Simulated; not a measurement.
# CH5SbSi: single points with varied inputs

How do the results and run time of CH5SbSi respond when the settings are drawn wide?

Computed with an electronic-structure code, Gaussian basis. Level: the settings change from run to run.

### Step 1. The relaxed structure

An earlier PBE0-D4 in a triple-zeta def2 set relaxation fixed the geometry. Sb takes a core potential in def2 sets; no spin-orbit term is included.

SMILES `[CH2]1[SiH2][SbH]1`, 8 atoms, charge 0, spin multiplicity 1.

Atoms are counted from 1 here; the program's logs count them from 0.

Bond lengths: C1–Si2 1.842 Å, C1–Sb3 2.251 Å, C1–H4 1.086 Å, C1–H5 1.085 Å, Si2–Sb3 2.514 Å, Si2–H6 1.479 Å, Si2–H7 1.481 Å, Sb3–H8 1.712 Å. Angles: Si2–C1–Sb3 75.0°, Si2–C1–H4 118.4°, Si2–C1–H5 120.6°, Sb3–C1–H4 110.5°, Sb3–C1–H5 113.0°, H4–C1–H5 112.8°, C1–Si2–Sb3 59.9°, C1–Si2–H6 117.7°, C1–Si2–H7 116.7°, Sb3–Si2–H6 119.9°, Sb3–Si2–H7 118.9°, H6–Si2–H7 113.5°, C1–Sb3–Si2 45.1°, C1–Sb3–H8 90.8°, Si2–Sb3–H8 88.5°.

Geometry (Å):

```mol
CH5SbSi
  3D, bonds by distance, orders not assigned

  8  8  0  0  0  0  0  0  0  0999 V2000
   -0.6549   -0.1036   -0.7151 C   0  0
    0.6837    0.7663    0.2039 Si  0  0
    0.6160   -1.7460    0.1531 Sb  0  0
   -0.6105   -0.1210   -1.8002 H   0  0
   -1.6712   -0.1092   -0.3359 H   0  0
    0.3129    1.4898    1.4400 H   0  0
    1.6989    1.4723   -0.6111 H   0  0
   -0.2828   -1.7058    1.6096 H   0  0
  1  2  8  0
  2  3  8  0
  1  4  8  0
  1  5  8  0
  2  6  8  0
  2  7  8  0
  3  8  8  0
  1  3  8  0
M  END
```

### Step 2. B2PLYP/def2-SVPD

This run has atoms shaken by 0.03 Å, the search for lower states set to off.

File in.yaml:

```yaml
crystal:
  periodic: [false, false, false]
  atoms:
    - {symbol: C, position_ang: [-0.670689, -0.166129, -0.699389]}
    - {symbol: Si, position_ang: [0.695409, 0.803223, 0.263810]}
    - {symbol: Sb, position_ang: [0.575781, -1.755862, 0.117230]}
    - {symbol: H, position_ang: [-0.637200, -0.075906, -1.816228]}
    - {symbol: H, position_ang: [-1.642828, -0.116906, -0.303414]}
    - {symbol: H, position_ang: [0.320126, 1.454352, 1.455900]}
    - {symbol: H, position_ang: [1.715299, 1.427217, -0.637413]}
    - {symbol: H, position_ang: [-0.307960, -1.688755, 1.619746]}
basis:
  gaussian: {orbitals: def2-SVPD}
hamiltonian: {xc: {name: B2PLYP}}
scf: {lower_state_search: off}
output: {forces: true}
```

Command:

```bash
> dft run in.yaml --threads 2 --pin off --events-out ev --progress --plain --max-ram 4352MiB
```

The program printed, shortened:

```text
Functional definition: B2PLYP
  name "B2PLYP"
  cite "Grimme, J. Chem. Phys. 124, 034108 (2006) doi:10.1063/1.2148954"
  cite "Becke, Phys. Rev. A 38, 3098 (1988) doi:10.1103/PhysRevA.38.3098"
  cite "Lee, Yang & Parr, Phys. Rev. B 37, 785 (1988) doi:10.1103/PhysRevB.37.785"
[...]
1243 factors; integrals over basis functions are off by at most 1.2e-3 eV
[...]
mean field -15513.44488134 eV, -570.1085839985 hartree, gradient 3.2e-6 eV, S^2 0.000000; 0 other end points of the search recorded, 0 dependent functions left out
10 core orbitals not correlated: weight in the atoms' cores, before any rotation towards them, 1.000 or more for the frozen orbitals, at most 0.000 for the correlated occupied ones
reference -15513.44504631 eV, -570.1085900611 hartree; 14, 14 occupied and 92, 92 virtual orbitals, 1243 factors
second order -13.13149103 eV of doubles, -0.00000000 eV of singles
[...]
Total energy: -15516.99054889 eV, -570.2388848776 hartree
Atom 0 at    -0.670689    -0.166129    -0.699389 Å, force     1.625173     1.372606    -1.166503 eV/Å
Atom 1 at     0.695409     0.803223     0.263810 Å, force     0.043016    -1.395062    -2.167915 eV/Å
Atom 2 at     0.575781    -1.755862     0.117230 Å, force     0.385261    -0.546468     0.731918 eV/Å
Atom 3 at    -0.637200    -0.075906    -1.816228 Å, force    -0.052524    -0.144047     0.864871 eV/Å
Atom 4 at    -1.642828    -0.116906    -0.303414 Å, force    -1.601406    -0.009201     0.489062 eV/Å
Atom 5 at     0.320126     1.454352     1.455900 Å, force    -0.313871     0.768825     1.204643 eV/Å
Atom 6 at     1.715299     1.427217    -0.637413 Å, force    -0.229759     0.044247     0.351072 eV/Å
Atom 7 at    -0.307960    -1.688755     1.619746 Å, force     0.144110    -0.090900    -0.307148 eV/Å
Dipole moment:    -0.041315     0.136720    -0.053250 e Å
Checks for a lower state left out: starts, cluster_reference, orbital_swaps, neighbouring_geometries, increment
```

It took 7 s on 2 threads of Intel Xeon 6975P-C, shared host; peak memory 0.34 GiB.

Largest force 2.578 eV/Å, dipole 0.73 D.

### Step 3. wB97M-V/def2-mTZVP

File in.yaml:

```yaml
crystal:
  periodic: [false, false, false]
  atoms:
    - {symbol: C, position_ang: [-0.654890, -0.103563, -0.715063]}
    - {symbol: Si, position_ang: [0.683741, 0.766318, 0.203950]}
    - {symbol: Sb, position_ang: [0.616043, -1.746000, 0.153142]}
    - {symbol: H, position_ang: [-0.610515, -0.120965, -1.800227]}
    - {symbol: H, position_ang: [-1.671151, -0.109153, -0.335933]}
    - {symbol: H, position_ang: [0.312903, 1.489849, 1.439950]}
    - {symbol: H, position_ang: [1.698891, 1.472302, -0.611093]}
    - {symbol: H, position_ang: [-0.282822, -1.705788, 1.609574]}
basis:
  gaussian: {orbitals: def2-mTZVP}
hamiltonian: {xc: {name: wB97M-V}}
output: {forces: true}
```

The command is unchanged.

The program printed, shortened:

```text
Functional definition: wB97M-V
  name "wB97M-V"
  cite "Mardirossian & Head-Gordon, J. Chem. Phys. 144, 214110 (2016) doi:10.1063/1.4952647"
  cite "Becke, J. Chem. Phys. 107, 8554 (1997) doi:10.1063/1.475007"
  cite "Vydrov & Van Voorhis, J. Chem. Phys. 133, 244103 (2010) doi:10.1063/1.3521275"
  # Of w^i u^j: cxij and so on, Table III.
[...]
  gx(w, u) = 1 - cx + cx01*u + cx10*w
  gss(w, u) = css00 + css04*u^4 + css10*w + css20*w^2 + css43*w^4*u^3
  gos(w, u) = cos00 + cos10*w + (cos20 + cos21*u)*w^2 + (cos60 + cos61*u)*w^6
[...]
      + integral(e_c_pw_mod_opposite_spin*gos(b97_w_opposite, b97_u_opposite)) + vv10(b, c)
951 factors; integrals over basis functions are off by at most 1.2e-3 eV
292 factors; integrals over basis functions are off by at most 1.3e-5 eV
[...]
mean field -15530.70386753 eV, -570.7428400427 hartree, gradient 9.0e-6 eV, S^2 0.000000; 0 other end points of the search recorded, 0 dependent functions left out
[...]
reference -15530.70391867 eV, -570.7428419221 hartree; 24, 24 occupied and 68, 68 virtual orbitals, 951 factors
Total energy: -15530.70391867 eV, -570.7428419221 hartree
Atom 0 at    -0.654890    -0.103563    -0.715063 Å, force    -0.004064    -0.107931    -0.004769 eV/Å
Atom 1 at     0.683741     0.766318     0.203950 Å, force     0.062648     0.209464     0.031633 eV/Å
Atom 2 at     0.616043    -1.746000     0.153142 Å, force    -0.026249     0.010032    -0.006139 eV/Å
Atom 3 at    -0.610515    -0.120965    -1.800227 Å, force    -0.037998     0.019813     0.057662 eV/Å
Atom 4 at    -1.671151    -0.109153    -0.335933 Å, force     0.053057     0.018463    -0.048280 eV/Å
Atom 5 at     0.312903     1.489849     1.439950 Å, force     0.047305    -0.075845    -0.110334 eV/Å
Atom 6 at     1.698891     1.472302    -0.611093 Å, force    -0.090790    -0.069530     0.085942 eV/Å
Atom 7 at    -0.282822    -1.705788     1.609574 Å, force    -0.003909    -0.004467    -0.005716 eV/Å
Dipole moment:    -0.042442     0.098483    -0.069761 e Å
```

It took 7 s on 2 threads of Intel Xeon 6975P-C, shared host; peak memory 0.29 GiB.

Largest force 0.221 eV/Å, dipole 0.61 D.

### Step 4. r2SCAN/ANO-RCC-VTZP

in.yaml: that of step 3 with these lines changed.

```diff
@@ -12,4 +12,4 @@
 basis:
-  gaussian: {orbitals: def2-mTZVP}
-hamiltonian: {xc: {name: wB97M-V}}
+  gaussian: {orbitals: ANO-RCC-VTZP}
+hamiltonian: {xc: {name: r2SCAN}}
 output: {forces: true}
```

Same command.

The program printed, shortened:

```text
Functional definition: r2SCAN
  name "r2SCAN"
  cite "Furness, Kaplan, Ning, Perdew & Sun, J. Phys. Chem. Lett. 11, 8208 (2020) doi:10.1021/acs.jpclett.0c02405"
  cite "Furness, Kaplan, Ning, Perdew & Sun, J. Phys. Chem. Lett. 11, 9248 (2020) doi:10.1021/acs.jpclett.0c03077"
  parent r2scan
[...]
1493 factors; their error is unknown
[...]
mean field -185362.48907342 eV, -6811.9458302403 hartree, gradient 4.3e-5 eV, S^2 0.000000; 0 other end points of the search recorded, 0 dependent functions left out
[...]
reference -185362.48909114 eV, -6811.9458308918 hartree; 38, 38 occupied and 164, 164 virtual orbitals, 1493 factors
Total energy: -185362.48909114 eV, -6811.9458308918 hartree
Relativity: scalar
Atom 0 at    -0.654890    -0.103563    -0.715063 Å, force    -0.139449     0.097217    -0.087567 eV/Å
Atom 1 at     0.683741     0.766318     0.203950 Å, force     0.055954     0.112339     0.032417 eV/Å
Atom 2 at     0.616043    -1.746000     0.153142 Å, force     0.086618    -0.189202     0.017825 eV/Å
Atom 3 at    -0.610515    -0.120965    -1.800227 Å, force    -0.005134    -0.008476     0.041584 eV/Å
Atom 4 at    -1.671151    -0.109153    -0.335933 Å, force     0.035237    -0.010760    -0.019944 eV/Å
Atom 5 at     0.312903     1.489849     1.439950 Å, force    -0.006315    -0.001397    -0.006486 eV/Å
Atom 6 at     1.698891     1.472302    -0.611093 Å, force    -0.007992    -0.002659    -0.001515 eV/Å
Atom 7 at    -0.282822    -1.705788     1.609574 Å, force    -0.018919     0.002939     0.023686 eV/Å
Dipole moment:    -0.069543     0.089616    -0.077859 e Å
```

It took 12 s on 2 threads of Intel Xeon 6975P-C, shared host; peak memory 0.42 GiB.

Largest force 0.209 eV/Å, dipole 0.66 D.

### Step 5. r2SCAN0/ANO-RCC-VTZP

Set apart from the defaults: coordinates scaled by 1.25, D3(BJ) dispersion, the search for lower states set to light.

File in.yaml:

```yaml
crystal:
  periodic: [false, false, false]
  atoms:
    - {symbol: C, position_ang: [-0.818612, -0.129454, -0.893829]}
    - {symbol: Si, position_ang: [0.854676, 0.957898, 0.254938]}
    - {symbol: Sb, position_ang: [0.770054, -2.182501, 0.191427]}
    - {symbol: H, position_ang: [-0.763143, -0.151207, -2.250284]}
    - {symbol: H, position_ang: [-2.088939, -0.136442, -0.419917]}
    - {symbol: H, position_ang: [0.391129, 1.862312, 1.799938]}
    - {symbol: H, position_ang: [2.123613, 1.840378, -0.763867]}
    - {symbol: H, position_ang: [-0.353528, -2.132235, 2.011968]}
basis:
  gaussian: {orbitals: ANO-RCC-VTZP}
hamiltonian: {xc: {name: r2SCAN0}, dispersion: d3bj}
scf: {lower_state_search: light}
output: {forces: true}
```

Launched as before.

The program printed, shortened:

```text
Warning: the engine holds no damping parameters fitted to this dispersion correction and functional, so the run takes those fitted to r2scan0 beside the three-body term, which d3bj leaves out (hamiltonian.dispersion, under Limitations)
Functional definition: r2SCAN0
  name "r2SCAN0"
  cite "Bursch, Neugebauer, Ehlert & Grimme, J. Chem. Phys. 156, 134105 (2022) doi:10.1063/5.0086040"
  cite "Furness, Kaplan, Ning, Perdew & Sun, J. Phys. Chem. Lett. 11, 8208 (2020) doi:10.1021/acs.jpclett.0c02405"
  cite "Furness, Kaplan, Ning, Perdew & Sun, J. Phys. Chem. Lett. 11, 9248 (2020) doi:10.1021/acs.jpclett.0c03077"
  parent r2scan
[...]
1687 factors; their error is unknown
[...]
mean field -185354.51052239 eV, -6811.6526238980 hartree, gradient 7.2e-5 eV, S^2 0.000000; 0 other end points of the search recorded, 0 dependent functions left out
[...]
reference -185354.51054171 eV, -6811.6526246082 hartree; 38, 38 occupied and 164, 164 virtual orbitals, 1687 factors
Total energy: -185354.58923851 eV, -6811.6555166621 hartree
Relativity: scalar
Atom 0 at    -0.818612    -0.129454    -0.893829 Å, force    -0.614443     0.339139    -0.561042 eV/Å
Atom 1 at     0.854676     0.957898     0.254938 Å, force    -1.197457    -0.906273    -0.850498 eV/Å
Atom 2 at     0.770054    -2.182501     0.191427 Å, force    -2.420430     3.448020     1.617721 eV/Å
Atom 3 at    -0.763143    -0.151207    -2.250284 Å, force    -0.138555     0.063253     4.648196 eV/Å
Atom 4 at    -2.088939    -0.136442    -0.419917 Å, force     4.408296    -0.005147    -1.576605 eV/Å
Atom 5 at     0.391129     1.862312     1.799938 Å, force     0.744780    -1.478112    -2.656502 eV/Å
Atom 6 at     2.123613     1.840378    -0.763867 Å, force    -2.189188    -1.417432     1.687429 eV/Å
Atom 7 at    -0.353528    -2.132235     2.011968 Å, force     1.406996    -0.043448    -2.308700 eV/Å
Dipole moment:     0.091300    -0.000279    -0.153476 e Å
```

Run time: 21 s. Hardware: 2 threads of Intel Xeon 6975P-C, shared host; peak memory 0.83 GiB.

Largest force 4.682 eV/Å, dipole 0.86 D.

### Step 6. PBEsol/def2-SVPD

Options: charge +1, multiplicity 2, coordinates scaled by 0.92.

File in.yaml:

```yaml
crystal:
  periodic: [false, false, false]
  atoms:
    - {symbol: C, position_ang: [-0.602498, -0.095278, -0.657858]}
    - {symbol: Si, position_ang: [0.629041, 0.705013, 0.187634]}
    - {symbol: Sb, position_ang: [0.566760, -1.606320, 0.140890]}
    - {symbol: H, position_ang: [-0.561673, -0.111288, -1.656209]}
    - {symbol: H, position_ang: [-1.537459, -0.100421, -0.309059]}
    - {symbol: H, position_ang: [0.287871, 1.370661, 1.324754]}
    - {symbol: H, position_ang: [1.562979, 1.354518, -0.562206]}
    - {symbol: H, position_ang: [-0.260196, -1.569325, 1.480808]}
basis:
  gaussian: {orbitals: def2-SVPD}
total_charge: 1
magnetization: {spin_polarized: true, initial_magnetization: 1}
hamiltonian: {xc: {name: PBEsol}}
```

The command is unchanged.

The program printed:

```text
Functional definition: PBEsol
  name "PBEsol"
  cite "Perdew et al., Phys. Rev. Lett. 100, 136406 (2008) doi:10.1103/PhysRevLett.100.136406"
  cite "Perdew, Burke & Ernzerhof, Phys. Rev. Lett. 77, 3865 (1996) doi:10.1103/PhysRevLett.77.3865"
  parent pbesol
  exchange = pbesol_x
  correlation = pbesol_c
1081 factors; their error is unknown
mean field evaluation 1: about -15465.2434 eV, gradient 6.3e1 eV
mean field evaluation 2: about -15356.1275 eV, gradient 1.2e2 eV
mean field evaluation 4: about -15484.5194 eV, gradient 1.6e1 eV
mean field evaluation 8: about -15486.7309 eV, gradient 2.2e-1 eV
mean field evaluation 16: about -15486.7103 eV, gradient 1.1e-3 eV
mean field -15486.71030938 eV, -569.1261066005 hartree, gradient 1.8e-5 eV, S^2 0.752810; 3 other end points of the search recorded, 0 dependent functions left out
reference -15486.71034910 eV, -569.1261080603 hartree; 24, 23 occupied and 92, 93 virtual orbitals, 1081 factors
Total energy: -15486.71034910 eV, -569.1261080603 hartree
```

Run time: 3.9 s. Hardware: 2 threads of Intel Xeon 6975P-C, shared host.

⟨S²⟩ 0.753.

### Step 7. PBE/def2-mTZVPP

File in.yaml:

```yaml
crystal:
  periodic: [false, false, false]
  atoms:
    - {symbol: C, position_ang: [-0.654890, -0.103563, -0.715063]}
    - {symbol: Si, position_ang: [0.683741, 0.766318, 0.203950]}
    - {symbol: Sb, position_ang: [0.616043, -1.746000, 0.153142]}
    - {symbol: H, position_ang: [-0.610515, -0.120965, -1.800227]}
    - {symbol: H, position_ang: [-1.671151, -0.109153, -0.335933]}
    - {symbol: H, position_ang: [0.312903, 1.489849, 1.439950]}
    - {symbol: H, position_ang: [1.698891, 1.472302, -0.611093]}
    - {symbol: H, position_ang: [-0.282822, -1.705788, 1.609574]}
basis:
  gaussian: {orbitals: def2-mTZVPP}
hamiltonian: {xc: {name: PBE}}
output: {forces: true}
```

The command is unchanged.

The program printed, shortened:

```text
Functional definition: PBE
  name "PBE"
  cite "Perdew, Burke & Ernzerhof, Phys. Rev. Lett. 77, 3865 (1996) doi:10.1103/PhysRevLett.77.3865"
  parent pbe
[...]
1090 factors; their error is unknown
[...]
mean field -15527.64922415 eV, -570.6305839690 hartree, gradient 1.1e-5 eV, S^2 0.000000; 0 other end points of the search recorded, 0 dependent functions left out
[...]
reference -15527.64926690 eV, -570.6305855399 hartree; 24, 24 occupied and 83, 83 virtual orbitals, 1090 factors
Total energy: -15527.64926690 eV, -570.6305855399 hartree
Atom 0 at    -0.654890    -0.103563    -0.715063 Å, force    -0.166803     0.070832    -0.094095 eV/Å
Atom 1 at     0.683741     0.766318     0.203950 Å, force     0.172501     0.343875     0.121354 eV/Å
Atom 2 at     0.616043    -1.746000     0.153142 Å, force     0.328046    -0.613938    -0.082116 eV/Å
Atom 3 at    -0.610515    -0.120965    -1.800227 Å, force    -0.008493     0.008670    -0.268357 eV/Å
Atom 4 at    -1.671151    -0.109153    -0.335933 Å, force    -0.262252     0.018450     0.075876 eV/Å
Atom 5 at     0.312903     1.489849     1.439950 Å, force    -0.045433     0.085315     0.136131 eV/Å
Atom 6 at     1.698891     1.472302    -0.611093 Å, force     0.112276     0.075139    -0.089383 eV/Å
Atom 7 at    -0.282822    -1.705788     1.609574 Å, force    -0.129842     0.011656     0.200588 eV/Å
Dipole moment:    -0.074130     0.065465    -0.070967 e Å
```

It took 1.4 s on 2 threads of Intel Xeon 6975P-C, shared host.

Largest force 0.701 eV/Å, dipole 0.58 D.

### Step 8. CCSD(T)/def2-TZVP

in.yaml: that of step 7 with these lines changed.

```diff
@@ -12,4 +12,4 @@
 basis:
-  gaussian: {orbitals: def2-mTZVPP}
-hamiltonian: {xc: {name: PBE}}
-output: {forces: true}
+  gaussian: {orbitals: def2-TZVP}
+hamiltonian: {xc: {name: HF}}
+correlation: {method: ccsd_t}
```

Same command.

The program printed, shortened:

```text
Functional definition: HF
  name "HF"
  cite "Fock, Z. Phys. 61, 126 (1930) doi:10.1007/BF01340294"
  parent pbe
[...]
1127 factors; integrals over basis functions are off by at most 1.3e-3 eV
[...]
mean field -15482.18141872 eV, -568.9596729386 hartree, gradient 2.8e-6 eV, S^2 0.000000; 0 other end points of the search recorded, 0 dependent functions left out
10 core orbitals not correlated: weight in the atoms' cores, before any rotation towards them, 1.000 or more for the frozen orbitals, at most 0.000 for the correlated occupied ones
reference -15482.18141872 eV, -568.9596729386 hartree; 14, 14 occupied and 124, 124 virtual orbitals, 1127 factors
second order -17.31265847 eV of doubles, -0.00000000 eV of singles
cycle   1  -17.33231224 eV  change   -2.0e-2 eV  update   1.1e-1
[...]
cycle   9  -17.93398047 eV  change   -1.3e-5 eV  update   2.1e-5
perturbative correction -0.69325372 eV, -0.0254766043 hartree
Total energy: -15500.80865291 eV, -569.6442111690 hartree
```

Wall time 16 s (2 threads of Intel Xeon 6975P-C, shared host); peak memory 1.1 GiB.

T1 0.014.

### Step 9. SVWN5/def2-SVPD

Options: the search for lower states set to light.

in.yaml: that of step 8 with these lines changed.

```diff
@@ -12,4 +12,4 @@
 basis:
-  gaussian: {orbitals: def2-TZVP}
-hamiltonian: {xc: {name: HF}}
-correlation: {method: ccsd_t}
+  gaussian: {orbitals: def2-SVPD}
+hamiltonian: {xc: {name: SVWN5}}
+scf: {lower_state_search: light}
```

Same command.

The program printed:

```text
Functional definition: SVWN5
  name "SVWN5"
  cite "Dirac, Proc. Camb. Phil. Soc. 26, 376 (1930) doi:10.1017/S0305004100016108"
  cite "Slater, Phys. Rev. 81, 385 (1951) doi:10.1103/PhysRev.81.385"
  cite "Vosko, Wilk & Nusair, Can. J. Phys. 58, 1200 (1980) doi:10.1139/p80-159"
  exchange = slater_x
  correlation = vwn5_c
1081 factors; their error is unknown
mean field evaluation 1: about -15467.4684 eV, gradient 6.2e1 eV
mean field evaluation 2: about -15430.1205 eV, gradient 1.1e2 eV
mean field evaluation 4: about -15477.2607 eV, gradient 9.6e0 eV
mean field evaluation 8: about -15477.6631 eV, gradient 6.7e-2 eV
mean field evaluation 16: about -15477.6388 eV, gradient 5.3e-5 eV
mean field -15477.63884630 eV, -568.7927364810 hartree, gradient 5.3e-5 eV, S^2 0.000000; 0 other end points of the search recorded, 0 dependent functions left out
reference -15477.63888364 eV, -568.7927378532 hartree; 24, 24 occupied and 92, 92 virtual orbitals, 1081 factors
Total energy: -15477.63888364 eV, -568.7927378532 hartree
```

Wall time 0.85 s (2 threads of Intel Xeon 6975P-C, shared host).

### Step 10. All runs side by side

```tsv
level	charge	multiplicity	geometry	functions	energy (eV)	time
B2PLYP/def2-SVPD	0	1	shaken	116	-15516.991	7 s
wB97M-V/def2-mTZVP	0	1	relaxed	92	-15530.704	7 s
r2SCAN/ANO-RCC-VTZP	0	1	relaxed	202	-185362.489	12 s
r2SCAN0/ANO-RCC-VTZP	0	1	scaled	202	-185354.589	21 s
PBEsol/def2-SVPD	1	2	scaled	116	-15486.710	3.9 s
PBE/def2-mTZVPP	0	1	relaxed	107	-15527.649	1.4 s
CCSD(T)/def2-TZVP	0	1	relaxed	148	-15500.809	16 s
SVWN5/def2-SVPD	0	1	relaxed	116	-15477.639	0.85 s
```

### Step 11. Results

| quantity | value |
| --- | --- |
| runs | 8 |
| quickest | SVWN5/def2-SVPD, 0.85 s |
| slowest | r2SCAN0/ANO-RCC-VTZP, 21 s |
| spread of total energies, same state and geometry | 169884.9 eV |
| dipole, same state and geometry | 0.58 to 0.66 D |

**Reading.** r2SCAN0/ANO-RCC-VTZP took 24 times as long as SVWN5/def2-SVPD. The jobs differ in tasks and options as well as level. The totals spread over 169885 eV; they can't be compared across methods or bases. Some of these runs are scalar-relativistic and others not, which shifts the totals of all-electron atoms past neon by eV; core potentials, where a basis has them, take the core out of the total altogether. At the PBE0-D4/def2-TZVP geometry and in the same state, runs without warnings or point charges leave forces up to 0.70 eV/Å (PBE/def2-mTZVPP), against 4.7 eV/Å where the atoms were moved. At that geometry and state the dipole changes by 13 % between the lowest and highest value.
